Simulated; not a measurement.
# LiInIr and its elements: formation energy from the elements in Python

Is LiInIr stable against its elements? A script is to give a formation energy from the elements; the system is LiInIr and its elements.

All numbers are computed with an electronic-structure code through its Python package. Level of theory: DFT LDA, plane waves, PAW.

### 1 Starting point

LiInIr P-6m2: The structure is hexagonal, space group P-6m2 (No. 187). The conventional cell has a = 4.364 Å, b = 4.364 Å, c = 2.904 Å, α = 90.00°, β = 90.00°, γ = 120.00°. Li (site symmetry -6m2) has 3 Ir at 2.52 Å as nearest neighbours. Around In (site symmetry -6m2) lie 2 In at 2.90 Å and 6 Li at 2.91 Å and 6 Ir at 2.91 Å. Around Ir (site symmetry -6m2) lie 3 Li at 2.52 Å.

Li Im-3m: The structure is cubic, space group Im-3m (No. 229). Conventional cell: a = 3.509 Å, b = 3.509 Å, c = 3.509 Å, α = 90.00°, β = 90.00°, γ = 90.00°. Li (site symmetry m-3m) is surrounded by 8 Li at 3.04 Å.

In I4/mmm: Symmetry: I4/mmm, No. 139, tetragonal system. Conventional cell: a = 3.251 Å, b = 3.251 Å, c = 4.947 Å, α = 90.00°, β = 90.00°, γ = 90.00°. Around In (site symmetry 4/mmm) lie 12 In at 3.25 to 3.38 Å.

Ir Fm-3m: It takes space group Fm-3m (No. 225, cubic). The conventional cell has a = 3.831 Å, b = 3.831 Å, c = 3.831 Å, α = 90.00°, β = 90.00°, γ = 90.00°. Ir (site symmetry m-3m) is surrounded by 12 Ir at 2.71 Å.

The script holds or builds the structure itself.

### 2 Script

File liinir.py:

```python
# -*- coding: utf-8 -*-
"""Formation energy of LiInIr from the elements, after relaxing atoms and volume at fixed cell shape."""

from collections import Counter
from dataclasses import dataclass
import warnings

import dft as az
import numpy as np


@dataclass
class Settings:
    functional: str = "LDA"
    cutoff_ev: int = 500
    k_spacing: float = 0.33
    smearing: str = "cold"
    width_ev: float = 0.05


cfg = Settings()

PHASES = {
    "LiInIr": (
        [(4.3637389, 0.0, 0.0), (-2.18186945, 3.77910874, 0.0), (0.0, 0.0, 2.904238)],
        [
            ("Li", (0.0, 0.0, 0.0)),
            ("In", (1 / 3, 2 / 3, 0.5)),
            ("Ir", (2 / 3, 1 / 3, 0.0)),
        ],
    ),
    "Li": (
        [(-1.75465, 1.75465, 1.75465), (1.75465, -1.75465, 1.75465), (1.75465, 1.75465, -1.75465)],
        [
            ("Li", (0.0, 0.0, 0.0)),
        ],
    ),
    "In": (
        [(-1.62547, 1.62547, 2.4737), (1.62547, -1.62547, 2.4737), (1.62547, 1.62547, -2.4737)],
        [
            ("In", (0.0, 0.0, 0.0)),
        ],
    ),
    "Ir": (
        [(0.0, 1.9156, 1.9156), (1.9156, 0.0, 1.9156), (1.9156, 1.9156, 0.0)],
        [
            ("Ir", (0.0, 0.0, 0.0)),
        ],
    ),
}


def build(vectors, sites):
    crystal = az.Crystal(lattice=az.Lattice.of(vectors))
    for symbol, position in sites:
        crystal = crystal.atom(symbol, position)
    return crystal


def run_phase(name, crystal):
    calc = crystal.calculation()
    calc = calc.functional(cfg.functional).basis(cfg.cutoff_ev)
    calc = calc.kpoints(spacing=cfg.k_spacing)
    calc = calc.occupations(cfg.smearing, width=cfg.width_ev)
    calc = calc.stress()
    calc = calc.relax(force_tolerance=0.03, max_steps=40, fix_cell=["shape"])
    return calc.run()


def counts(outcome):
    return Counter(site.symbol for site in outcome.lattice.sites)

def formation_energy(outcome, mu):
    n = counts(outcome)
    return (outcome.report["energy_sigma0_ev"] - sum(k * mu[element] for element, k in n.items())) / sum(n.values())


def volume_per_atom(outcome):
    return abs(np.linalg.det(outcome.lattice.cell_ang)) / len(outcome.lattice.sites)

warnings.simplefilter("ignore")

phases = {name: build(*cell) for name, cell in PHASES.items()}

done = {}
for name, crystal in phases.items():
    done[name] = run_phase(name, crystal)
    print(f"{name}: {done[name].report['energy_sigma0_ev']:.4f} eV, {len(done[name].lattice.sites)} atoms")

# chemical potentials of the elements at zero temperature
references = {"Li": "Li", "In": "In", "Ir": "Ir"}
mu = {element: done[name].report["energy_sigma0_ev"] / len(done[name].lattice.sites) for element, name in references.items()}

target = done["LiInIr"]
heat = formation_energy(target, mu)
for element, value in mu.items():
    print(f"mu({element}) = {value:.4f} eV from {references[element]}, {volume_per_atom(done[references[element]]):.2f} A^3/atom")
print(f"formation energy of LiInIr: {heat:.4f} eV/atom = {96.4853 * heat:.1f} kJ/mol of atoms")
```

### 3 What the engine is handed

The package turns the script's settings into the engine's input (first run):

```yaml
crystal:
  lattice:
    - [4.3637389, 0.0, 0.0]
    - [-2.18186945, 3.77910874, 0.0]
    - [0.0, 0.0, 2.904238]
  atoms:
    - { symbol: Li, position: [0.0, 0.0, 0.0] }
    - { symbol: In, position: [0.3333333333333333, 0.6666666666666666, 0.5] }
    - { symbol: Ir, position: [0.6666666666666666, 0.3333333333333333, 0.0] }
basis:
  ecutwfc: 500.0
kpoints:
  mp_grid:
    kspacing: 0.33
hamiltonian:
  xc: lda
scf:
  occupations:
    method: cold
    width: 0.05
relax:
  f_tol: 0.03
  max_steps: 40
  cell:
    fix: [shape]
output:
  stress: true
```

### 4 Launch

Started as:

```
> python liinir.py
```

Log:

```text
LiInIr: -17322.7769 eV, 3 atoms
Li: -201.6270 eV, 1 atoms
In: -5457.1463 eV, 1 atoms
Ir: -11663.4195 eV, 1 atoms
mu(Li) = -201.6270 eV from Li, 19.14 A^3/atom
mu(In) = -5457.1463 eV from In, 24.63 A^3/atom
mu(Ir) = -11663.4195 eV from Ir, 13.82 A^3/atom
formation energy of LiInIr: -0.1947 eV/atom = -18.8 kJ/mol of atoms
```

It took 20 s on 1 thread of Arm Neoverse V2, shared host; peak memory 0.44 GiB.

### 5 What each run gave

From the records of these 4 runs:

```csv
run,system,space group at the end,energy (eV/atom),from the elements (meV/atom),final volume (Å³/atom),pressure (GPa),SCF cycles in all,CPU time (s)
1,LiInIr (3 atoms),P-6m2,-5774.2590,-194.7,14.79,-0.04,25,12
2,Li (1 atom),Im-3m,-201.6270,0.0,19.14,-0.02,17,1.1
3,In (1 atom),I4/mmm,-5457.1463,0.0,24.63,0.01,17,3.9
4,Ir (1 atom),Fm-3m,-11663.4195,0.0,13.82,0.01,21,2
```

Energies are extrapolated to zero smearing width, as in the script. Totals carry meaning only in balanced differences at one level of theory.

### 6 Path of the relaxation of run 1

The steps of the relaxation:

```
step  energy from step 1 (eV/cell)  largest force component (eV/Å)  pressure (GPa)  volume (Å³)
   1                        0.0000                          0.0000           -8.82        47.89
   2                       -0.0016                          0.0000           11.77        41.32
   3                       -0.1031                          0.0000           -1.46        44.84
   4                       -0.1054                          0.0000           -0.03        44.37
   5                       -0.1051                          0.0000           -0.04        44.37
```

Step 1 is the start.

|  | before | after | change |
| --- | --- | --- | --- |
| a (Å) | 4.364 | 4.254 | -2.5 % |
| b (Å) | 4.364 | 4.254 | -2.5 % |
| c (Å) | 2.904 | 2.831 | -2.5 % |
| volume (Å³/atom) | 15.96 | 14.79 | -7.4 % |
| shortest distance (Å) | 2.519 | 2.456 | -2.5 % |
| space group (0.01 Å) | P-6m2 | P-6m2 | same |

The run keeps the 12 symmetry operations of the start, so it could not have lowered the symmetry.

### 7 Path of the relaxation of run 4

Relaxation path:

| step | energy from step 1 (eV/cell) | largest force component (eV/Å) | pressure (GPa) | volume (Å³) |
| --- | --- | --- | --- | --- |
| 1 | 0.0000 | 0.0000 | -6.76 | 14.06 |
| 2 | 0.0131 | 0.0000 | 14.07 | 13.38 |
| 3 | -0.0052 | 0.0000 | -0.44 | 13.83 |
| 4 | -0.0052 | 0.0000 | 0.02 | 13.82 |
| 5 | -0.0052 | 0.0000 | 0.01 | 13.82 |

Step 1 is the start. Step 2 was tried and not accepted.

Lengths and angles in the start's conventional setting:

|  | before | after | change |
| --- | --- | --- | --- |
| a (Å) | 3.831 | 3.809 | -0.6 % |
| b (Å) | 3.831 | 3.809 | -0.6 % |
| c (Å) | 3.831 | 3.809 | -0.6 % |
| volume (Å³/atom) | 14.06 | 13.82 | -1.7 % |
| shortest distance (Å) | 2.709 | 2.693 | -0.6 % |
| space group (0.01 Å) | Fm-3m | Fm-3m | same |

Forces and stress were held to the start's 48 operations: a distortion of lower symmetry was not tested.

### 8 What came out

| quantity | value |
| --- | --- |
| formation energy | -0.1947 eV/atom |
| runs compared | 4 |
| energy of LiInIr (run 1) from the elements | -195 meV/atom |

The formation energy is negative: it is stable against its elements at zero temperature, which says nothing yet of competing compounds. The formation energy is -0.195 eV an atom (-18.8 kJ per mole of atoms), so LiInIr lies below the reference phases. In run 1, the volume shrank by 7.4 % over 3 moves, and the space group stayed P-6m2. In run 4, over 2 moves the cell shrank by 1.7 % in volume, and the space group stayed Fm-3m. Notes:
- Total energies depend on the potentials; only differences at equal settings carry meaning.
- Spin is left out of this run.
- For the metals among these phases the mesh is modest: their energies are good to some meV an atom at best.
- Only the volume is relaxed, with the cell's shape held, which can hide stresses and change volumes much.
- Spin-orbit coupling, which matters for elements this heavy, is left out.
- The cells come from databases of deposited and of computed structures, and not all need be stable phases.
- The compound is the structure given, not necessarily its lowest; energies are at zero temperature, with no correction for gases. A semilocal functional's error on such energies is often 0.05 to 0.1 eV an atom, and 0.1 to 0.3 eV against gases such as O2 or F2.
